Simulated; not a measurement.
**WGe+ (doublet): PBE, BLYP, r2SCAN, B97M-V, PBE0, B3LYP, wB97M-V, B2PLYP over vertical gaps between states, def2-QZVPP**

How well do these functionals follow the top wave-function level for WGe+ (doublet) over vertical gaps between states?

The runs use an electronic-structure code, Gaussian basis; def2-QZVPP, all electrons in the functionals, frozen cores in the correlation of double hybrids and RPA.

The runs, in order: PBE, BLYP, r2SCAN, B97M-V, PBE0, B3LYP, wB97M-V, B2PLYP, at charge 1, doublet; charge 1, quartet.

4 further runs of the same task are left out: 4 set aside as unsound or not needed.

## (1) What is computed

The geometry is a PBE0/def2-TZVP stationary point (not a proven minimum). No spin-orbit coupling is included. Elements past krypton take def2 core potentials. The filled d shell of Ge may be among the frozen orbitals whatever the setting's name suggests; the logs give the count.

2 atoms, charge 1, spin multiplicity 2.

Atoms are counted from 1 here; the program's logs count them from 0.

Bond lengths: W1–Ge2 2.450 Å.

As a file:

```xyz
2

W     0.00000    0.00000    0.00000
Ge    0.00000    0.00000    2.44980
```

No dispersion term is added; B97M-V, wB97M-V hold VV10 nonlocal correlation. B3LYP takes the VWN-RPA correlation.

The geometry shown and the zero of energy belong to the point charge 1, doublet. The yardstick, RCCSD(T), and other wave-function levels (R restricted, U unrestricted, valence and pair active spaces) come from earlier runs.

## (2) PBE, charge 1, doublet

Contents of in.yaml:

```yaml
crystal:
  periodic: [false, false, false]
  atoms:
    - {symbol: W, position_ang: [0.000000, 0.000000, 0.000000]}
    - {symbol: Ge, position_ang: [0.000000, 0.000000, 2.449800]}
basis:
  gaussian: {orbitals: "def2-QZVPP.json"}
total_charge: 1
magnetization: {spin_polarized: true, initial_magnetization: 1}
hamiltonian: {xc: {name: PBE}}
output: {orbitals: {seedname: orbitals}}
```

Run with:

```console
> dft run in.yaml --threads 2 --pin off --events-out ev --progress --plain --max-ram 24576MiB --backend cuda --devices 0, --max-vram 18GiB
```

Log (excerpt; [...] marks lines left out):

```text
Functional definition: PBE
  name "PBE"
  cite "Perdew, Burke & Ernzerhof, Phys. Rev. Lett. 77, 3865 (1996) doi:10.1103/PhysRevLett.77.3865"
  parent pbe
[...]
920 factors; their error is unknown
[...]
mean field -58325.77665504 eV, -2143.4327574412 hartree, gradient 1.2e-6 eV, S^2 2.365728; 39 other end points of the search recorded, 0 dependent functions left out
reference -58325.77669023 eV, -2143.4327587346 hartree; 23, 22 occupied and 147, 148 virtual orbitals, 920 factors
Total energy: -58325.77669023 eV, -2143.4327587346 hartree
```

Run time: 36 s. Hardware: 1 × H100 (card shared with other runs) with 2 threads of AMD EPYC 7R13, shared host; peak host memory 0.88 GiB.

From the report: ⟨S²⟩ of the determinant 2.366 (pure doublet: 0.75). The determinant is far from a pure spin state, so its energy mixes those of several spin states (harmless only where they are near-degenerate, as at dissociation).

## (3) PBE, charge 1, quartet

Changes to in.yaml since step 2:

```diff
@@ -8,3 +8,3 @@
 total_charge: 1
-magnetization: {spin_polarized: true, initial_magnetization: 1}
+magnetization: {spin_polarized: true, initial_magnetization: 3}
 hamiltonian: {xc: {name: PBE}}
```

Same command.

Log (excerpt; [...] marks lines left out):

```text
Functional definition: PBE
  name "PBE"
  cite "Perdew, Burke & Ernzerhof, Phys. Rev. Lett. 77, 3865 (1996) doi:10.1103/PhysRevLett.77.3865"
  parent pbe
[...]
920 factors; their error is unknown
[...]
mean field -58326.21685010 eV, -2143.4489343115 hartree, gradient 6.2e-6 eV, S^2 4.357499; 29 other end points of the search recorded, 0 dependent functions left out
reference -58326.21688590 eV, -2143.4489356269 hartree; 24, 21 occupied and 146, 149 virtual orbitals, 920 factors
Total energy: -58326.21688590 eV, -2143.4489356269 hartree
```

Run time: 24 s. Hardware: 1 × H100 (card shared with other runs) with 2 threads of AMD EPYC 7R13, shared host; peak host memory 0.86 GiB.

From the report: ⟨S²⟩ of the determinant 4.357 (pure quartet: 3.75). The determinant is far from a pure spin state, so its energy mixes those of several spin states (harmless only where they are near-degenerate, as at dissociation).

From charge 1, doublet: -0.440 eV.

## (4) BLYP, charge 1, doublet

Changes to in.yaml since step 3:

```diff
@@ -8,4 +8,3 @@
 total_charge: 1
-magnetization: {spin_polarized: true, initial_magnetization: 3}
-hamiltonian: {xc: {name: PBE}}
-output: {orbitals: {seedname: orbitals}}
+magnetization: {spin_polarized: true, initial_magnetization: 1}
+hamiltonian: {xc: {name: BLYP}}
```

Launched as before.

Log (excerpt; [...] marks lines left out):

```text
Functional definition: BLYP
  name "BLYP"
  cite "Becke, Phys. Rev. A 38, 3098 (1988) doi:10.1103/PhysRevA.38.3098"
  cite "Lee, Yang & Parr, Phys. Rev. B 37, 785 (1988) doi:10.1103/PhysRevB.37.785"
[...]
920 factors; their error is unknown
[...]
mean field -58335.00717738 eV, -2143.7719728808 hartree, gradient 9.4e-6 eV, S^2 2.327706; 36 other end points of the search recorded, 0 dependent functions left out
reference -58335.00743232 eV, -2143.7719822497 hartree; 23, 22 occupied and 147, 148 virtual orbitals, 920 factors
Total energy: -58335.00743232 eV, -2143.7719822497 hartree
```

Run time: 22 s. Hardware: 1 × H100 (card shared with other runs) with 2 threads of AMD EPYC 7R13, shared host; peak host memory 0.86 GiB.

From the report: ⟨S²⟩ of the determinant 2.328 (pure doublet: 0.75). The determinant is far from a pure spin state, so its energy mixes those of several spin states (harmless only where they are near-degenerate, as at dissociation).

## (5) BLYP, charge 1, quartet

Changes to in.yaml since step 4:

```diff
@@ -8,3 +8,3 @@
 total_charge: 1
-magnetization: {spin_polarized: true, initial_magnetization: 1}
+magnetization: {spin_polarized: true, initial_magnetization: 3}
 hamiltonian: {xc: {name: BLYP}}
```

The command is unchanged.

Log (excerpt; [...] marks lines left out):

```text
Functional definition: BLYP
  name "BLYP"
  cite "Becke, Phys. Rev. A 38, 3098 (1988) doi:10.1103/PhysRevA.38.3098"
  cite "Lee, Yang & Parr, Phys. Rev. B 37, 785 (1988) doi:10.1103/PhysRevB.37.785"
[...]
920 factors; their error is unknown
[...]
mean field -58335.34458700 eV, -2143.7843724555 hartree, gradient 1.1e-5 eV, S^2 4.277167; 30 other end points of the search recorded, 0 dependent functions left out
reference -58335.34484119 eV, -2143.7843817968 hartree; 24, 21 occupied and 146, 149 virtual orbitals, 920 factors
Total energy: -58335.34484119 eV, -2143.7843817968 hartree
```

Wall time 43 s (1 × H100 (card shared with other runs) with 2 threads of AMD EPYC 7R13, shared host); peak host memory 0.86 GiB.

From the report: ⟨S²⟩ of the determinant 4.277 (pure quartet: 3.75). The determinant is far from a pure spin state, so its energy mixes those of several spin states (harmless only where they are near-degenerate, as at dissociation).

From charge 1, doublet: -0.337 eV.

## (6) r2SCAN, charge 1, doublet

Changes to in.yaml since step 5:

```diff
@@ -8,3 +8,3 @@
 total_charge: 1
-magnetization: {spin_polarized: true, initial_magnetization: 3}
-hamiltonian: {xc: {name: BLYP}}
+magnetization: {spin_polarized: true, initial_magnetization: 1}
+hamiltonian: {xc: {name: r2SCAN}}
```

Same command.

Log (excerpt; [...] marks lines left out):

```text
Functional definition: r2SCAN
  name "r2SCAN"
  cite "Furness, Kaplan, Ning, Perdew & Sun, J. Phys. Chem. Lett. 11, 8208 (2020) doi:10.1021/acs.jpclett.0c02405"
  cite "Furness, Kaplan, Ning, Perdew & Sun, J. Phys. Chem. Lett. 11, 9248 (2020) doi:10.1021/acs.jpclett.0c03077"
  parent r2scan
[...]
920 factors; their error is unknown
[...]
mean field -58333.89023568 eV, -2143.7309260302 hartree, gradient 4.0e-6 eV, S^2 2.521055; 35 other end points of the search recorded, 0 dependent functions left out
reference -58333.89025063 eV, -2143.7309265799 hartree; 23, 22 occupied and 147, 148 virtual orbitals, 920 factors
Total energy: -58333.89025063 eV, -2143.7309265799 hartree
```

It took 32 s on 1 × H100 (card shared with other runs) with 2 threads of AMD EPYC 7R13, shared host; peak host memory 0.88 GiB.

From the report: ⟨S²⟩ of the determinant 2.521 (pure doublet: 0.75). The determinant is far from a pure spin state, so its energy mixes those of several spin states (harmless only where they are near-degenerate, as at dissociation).

## (7) r2SCAN, charge 1, quartet

Changes to in.yaml since step 6:

```diff
@@ -8,3 +8,3 @@
 total_charge: 1
-magnetization: {spin_polarized: true, initial_magnetization: 1}
+magnetization: {spin_polarized: true, initial_magnetization: 3}
 hamiltonian: {xc: {name: r2SCAN}}
```

The command is unchanged.

Log (excerpt; [...] marks lines left out):

```text
Functional definition: r2SCAN
  name "r2SCAN"
  cite "Furness, Kaplan, Ning, Perdew & Sun, J. Phys. Chem. Lett. 11, 8208 (2020) doi:10.1021/acs.jpclett.0c02405"
  cite "Furness, Kaplan, Ning, Perdew & Sun, J. Phys. Chem. Lett. 11, 9248 (2020) doi:10.1021/acs.jpclett.0c03077"
  parent r2scan
[...]
920 factors; their error is unknown
[...]
mean field -58334.28094887 eV, -2143.7452844753 hartree, gradient 4.1e-6 eV, S^2 4.525067; 29 other end points of the search recorded, 0 dependent functions left out
reference -58334.28096373 eV, -2143.7452850213 hartree; 24, 21 occupied and 146, 149 virtual orbitals, 920 factors
Total energy: -58334.28096373 eV, -2143.7452850213 hartree
```

Wall time 39 s (1 × H100 (card shared with other runs) with 2 threads of AMD EPYC 7R13, shared host); peak host memory 0.87 GiB.

From the report: ⟨S²⟩ of the determinant 4.525 (pure quartet: 3.75). The determinant is far from a pure spin state, so its energy mixes those of several spin states (harmless only where they are near-degenerate, as at dissociation).

From charge 1, doublet: -0.391 eV.

## (8) B97M-V, charge 1, doublet

Changes to in.yaml since step 7:

```diff
@@ -8,3 +8,3 @@
 total_charge: 1
-magnetization: {spin_polarized: true, initial_magnetization: 3}
-hamiltonian: {xc: {name: r2SCAN}}
+magnetization: {spin_polarized: true, initial_magnetization: 1}
+hamiltonian: {xc: {name: B97M-V}}
```

The command is unchanged.

Log (excerpt; [...] marks lines left out):

```text
Functional definition: B97M-V
  name "B97M-V"
  cite "Mardirossian & Head-Gordon, J. Chem. Phys. 142, 074111 (2015) doi:10.1063/1.4907719"
  cite "Becke, J. Chem. Phys. 107, 8554 (1997) doi:10.1063/1.475007"
  cite "Vydrov & Van Voorhis, J. Chem. Phys. 133, 244103 (2010) doi:10.1063/1.3521275"
  # Of w^i u^j: cxij and so on, Table III.
[...]
  gx(w, u) = cx00 + cx01*u + cx02*u^2 + (cx10 + cx11*u)*w
  gss(w, u) = css00 + css02*u^2 + css10*w + (css32*w^3 + css42*w^4)*u^2
  gos(w, u) = cos00 + cos01*u + cos03*u^3 + cos10*w + cos32*w^3*u^2
[...]
      + integral(e_c_pw_mod_opposite_spin*gos(b97_w_opposite, b97_u_opposite)) + vv10(b, c)
920 factors; their error is unknown
[...]
mean field -58322.05715379 eV, -2143.2960682916 hartree, gradient 9.7e-6 eV, S^2 2.403267; 22 other end points of the search recorded, 0 dependent functions left out
reference -58322.05720828 eV, -2143.2960702942 hartree; 23, 22 occupied and 147, 148 virtual orbitals, 920 factors
Total energy: -58322.05720828 eV, -2143.2960702942 hartree
```

Wall time 34 s (1 × H100 (card shared with other runs) with 2 threads of AMD EPYC 7R13, shared host); peak host memory 0.96 GiB.

From the report: ⟨S²⟩ of the determinant 2.403 (pure doublet: 0.75). The determinant is far from a pure spin state, so its energy mixes those of several spin states (harmless only where they are near-degenerate, as at dissociation).

## (9) B97M-V, charge 1, quartet

Changes to in.yaml since step 8:

```diff
@@ -8,3 +8,3 @@
 total_charge: 1
-magnetization: {spin_polarized: true, initial_magnetization: 1}
+magnetization: {spin_polarized: true, initial_magnetization: 3}
 hamiltonian: {xc: {name: B97M-V}}
```

Launched as before.

Log (excerpt; [...] marks lines left out):

```text
Functional definition: B97M-V
  name "B97M-V"
  cite "Mardirossian & Head-Gordon, J. Chem. Phys. 142, 074111 (2015) doi:10.1063/1.4907719"
  cite "Becke, J. Chem. Phys. 107, 8554 (1997) doi:10.1063/1.475007"
  cite "Vydrov & Van Voorhis, J. Chem. Phys. 133, 244103 (2010) doi:10.1063/1.3521275"
  # Of w^i u^j: cxij and so on, Table III.
[...]
  gx(w, u) = cx00 + cx01*u + cx02*u^2 + (cx10 + cx11*u)*w
  gss(w, u) = css00 + css02*u^2 + css10*w + (css32*w^3 + css42*w^4)*u^2
  gos(w, u) = cos00 + cos01*u + cos03*u^3 + cos10*w + cos32*w^3*u^2
[...]
      + integral(e_c_pw_mod_opposite_spin*gos(b97_w_opposite, b97_u_opposite)) + vv10(b, c)
920 factors; their error is unknown
[...]
mean field -58322.59793059 eV, -2143.3159414725 hartree, gradient 4.2e-6 eV, S^2 4.231951; 10 other end points of the search recorded, 0 dependent functions left out
reference -58322.59798420 eV, -2143.3159434427 hartree; 24, 21 occupied and 146, 149 virtual orbitals, 920 factors
Total energy: -58322.59798420 eV, -2143.3159434427 hartree
```

It took 41 s on 1 × H100 (card shared with other runs) with 2 threads of AMD EPYC 7R13, shared host; peak host memory 0.97 GiB.

From the report: ⟨S²⟩ of the determinant 4.232 (pure quartet: 3.75).

From charge 1, doublet: -0.541 eV.

## (10) PBE0, charge 1, doublet

Changes to in.yaml since step 9:

```diff
@@ -8,3 +8,4 @@
 total_charge: 1
-magnetization: {spin_polarized: true, initial_magnetization: 3}
-hamiltonian: {xc: {name: B97M-V}}
+magnetization: {spin_polarized: true, initial_magnetization: 1}
+hamiltonian: {xc: {name: PBE0}}
+output: {orbitals: {seedname: orbitals}}
```

Launched as before.

Log (excerpt; [...] marks lines left out):

```text
Functional definition: PBE0
  name "PBE0"
  cite "Adamo & Barone, J. Chem. Phys. 110, 6158 (1999) doi:10.1063/1.478522"
  cite "Perdew, Burke & Ernzerhof, Phys. Rev. Lett. 77, 3865 (1996) doi:10.1103/PhysRevLett.77.3865"
  parent pbe
[...]
1022 factors; their error is unknown
[...]
mean field -58325.59867709 eV, -2143.4262168725 hartree, gradient 5.9e-6 eV, S^2 2.494895; 23 other end points of the search recorded, 0 dependent functions left out
reference -58325.59870465 eV, -2143.4262178851 hartree; 23, 22 occupied and 147, 148 virtual orbitals, 1022 factors
Total energy: -58325.59870465 eV, -2143.4262178851 hartree
```

Run time: 35 s. Hardware: 1 × H100 (card shared with other runs) with 2 threads of AMD EPYC 7R13, shared host; peak host memory 0.83 GiB.

From the report: ⟨S²⟩ of the determinant 2.495 (pure doublet: 0.75). The determinant is far from a pure spin state, so its energy mixes those of several spin states (harmless only where they are near-degenerate, as at dissociation).

(Part 1 of 2 ends here.)
